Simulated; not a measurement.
Debugging a comparison of functionals at one structure of SiW3, space group Im-3m (unnamed code through its Python package).

`run_xc.py`
```python
"""Functional comparison for SiW3 (totals differ with the potentials too)."""

import csv

import dft as az
from ase import Atoms


def main() -> None:
    atoms = Atoms(
        ["Si", "W", "W", "W"],
        scaled_positions=[
            (0.0, 0.0, 0.0),
            (0.5, 0.5, 0.0),
            (0.5, 0.0, 0.5),
            (0.0, 0.5, 0.5),
        ],
        cell=[
            (-2.60617, 2.60617, 2.60617),
            (2.60617, -2.60617, 2.60617),
            (2.60617, 2.60617, -2.60617),
        ],
        pbc=True,
    )
    crystal = az.Crystal.from_ase(atoms)

    model = (
        crystal.calculation()
        .occupations("gaussian")
        .kpoints(spacing=0.29)
        .basis(40)
        .scf(max_iterations=75)
    )

    rows = []
    for value in ["r2scan", "lda", "revpbe", "pbesol"]:
        summary = model.functional(value).run(threads=1, pin="off").report
        rows.append((value, summary["free_energy_ev"] / len(summary["lattice"]["sites"]), summary["n_iterations"], summary["n_kpoints"]))

    with open("xc.csv", "w", newline="") as handle:
        writer = csv.writer(handle)
        writer.writerow(["functional", "F/atom (eV)", "iterations", "k-points"])
        writer.writerows([round(v, 5) if isinstance(v, float) else v for v in row] for row in rows)
    print(open("xc.csv").read())


if __name__ == "__main__":
    main()
```

Running `python run_xc.py` prints:
```text
DeckWarning: basis.ecutwfc = 40 eV is below the records' recommended 500 eV, and the density's cutoff is lower with it unless basis.ecutrho_ratio is high enough to keep the records' density cutoff: compare with a run at a higher cutoff
DeckWarning: basis.ecutwfc = 40 eV is below the records' recommended 420 eV, and the density's cutoff is lower with it unless basis.ecutrho_ratio is high enough to keep the records' density cutoff: compare with a run at a higher cutoff
DeckWarning: basis.ecutrho_ratio 4 (ecutrho = 160 eV, dense FFT grid 10×10×10): the grid does not resolve the core-correction charge of W (measure 3.25 e/Å^2.5), Si (1.19); warned from 0.08. The energy and each atom's force then go with where the atoms sit on [...]
functional,F/atom (eV),iterations,k-points
r2scan,-7672.43916,9,16
lda,-7464.6745,8,16
revpbe,-7673.06762,9,16
pbesol,-7564.81529,8,16
```
(Warnings from the package without file and line, shortened.)

The script ran to its end, but the result can't be trusted. Why?

The fault: the plane-wave cutoff is far below what the potentials need. The correction:

```diff
--- before
+++ after
@@ -30,3 +30,3 @@
         .kpoints(spacing=0.29)
-        .basis(40)
+        .basis(510)
         .scf(max_iterations=75)
```

The mended script runs so:

```console
$ python run_xc.py
functional,F/atom (eV),iterations,k-points
r2scan,-7956.26812,7,16
lda,-7748.16701,6,16
revpbe,-7953.57523,6,16
pbesol,-7846.41965,6,16
```

Notes:
- Spin-orbit coupling, which matters for elements this heavy, is left out.
- The structure comes from a database of computed cells and needn't be a stable or known phase.
- Total energies of different functionals can't be compared; pressures, moments and gaps at this one structure can.
- Finished in 15 s on 1 thread of Arm Neoverse V1, with other jobs on the host, peak memory 0.53 GiB.
